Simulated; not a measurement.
What does this script print? It uses the program's Python interface.

Script `run_lattice.py`:
```python
"""How the lattice of Al2O3 depends on the functional."""

import warnings

import dft as az
import numpy as np

def edges_and_angles(cell):
    cell = np.asarray(cell)
    a, b, c = np.linalg.norm(cell, axis=1)
    cosines = cell[1] @ cell[2] / (b * c), cell[0] @ cell[2] / (a * c), cell[0] @ cell[1] / (a * b)
    return (a, b, c, *np.degrees(np.arccos(cosines)))


def main() -> None:
    warnings.simplefilter("ignore", az.DeckWarning)

    crystal = (
        az.Lattice.from_parameters(3.001686, 3.001686, 17.300141, alpha=90, beta=90, gamma=120)
        .space_group(160)
        .atom("Al", (2 / 3, 1 / 3, 0.140395))
        .atom("Al", (0.0, 0.0, 0.30674))
        .atom("O", (2 / 3, 1 / 3, 0.305161))
        .atom("O", (1 / 3, 2 / 3, 0.084543))
        .atom("O", (0.0, 0.0, 0.193495))
        .primitive()
    )

    job = crystal.calculation().kpoints(8, 8, 8).occupations("Fixed").scf(tolerance=1e-09).relax(cell=True)

    levels = [("lda", "none"), ("blyp", "d3bj"), ("pbesol", "none")]
    print("level            a       b       c    alpha   beta  gamma  V/atom  steps")
    for name, dispersion in levels:
        seen = []
        run = job.functional(name, dispersion=dispersion).session().plan()
        result = run.execute(on_event=lambda e: seen.append(e) if e["event"] == "relax_step" else None)
        cell = result.lattice.cell_ang
        label = name if dispersion == "none" else f"{name}+{dispersion}"
        print("{:13s} {:7.4f} {:7.4f} {:7.4f} {:6.2f} {:6.2f} {:6.2f}".format(label, *edges_and_angles(cell)), f"{abs(np.linalg.det(cell)) / len(result.lattice.sites):7.3f} {len(seen):5d}")


if __name__ == "__main__":
    main()
```

```console
$ python run_lattice.py
level            a       b       c    alpha   beta  gamma  V/atom  steps
lda            5.9728  5.9728  5.9728  28.97  28.97  28.97   8.843     7
blyp+d3bj      6.0488  6.0488  6.0488  28.82  28.82  28.82   9.098     7
pbesol         6.0312  6.0312  6.0312  28.96  28.96  28.96   9.096     7
```

From smallest to largest: LDA (8.84 Å³ an atom, -1.7 % against the start), PBEsol (9.10 Å³ an atom, +1.1 % against the start) and BLYP+D3BJ (9.10 Å³ an atom, +1.1 % against the start). The spread is 2.9 % in volume.

The program warned that this SCF threshold is loose for forces or stresses. This cell is a computed structure, which may not be the phase found in nature. The script silences the warnings on its input, which a real study should read. Wall time of the script: 62 s on 1 thread of Intel(R) Xeon(R) Processor @ 2.30GHz, with other jobs on the host, peak memory 0.56 GiB.
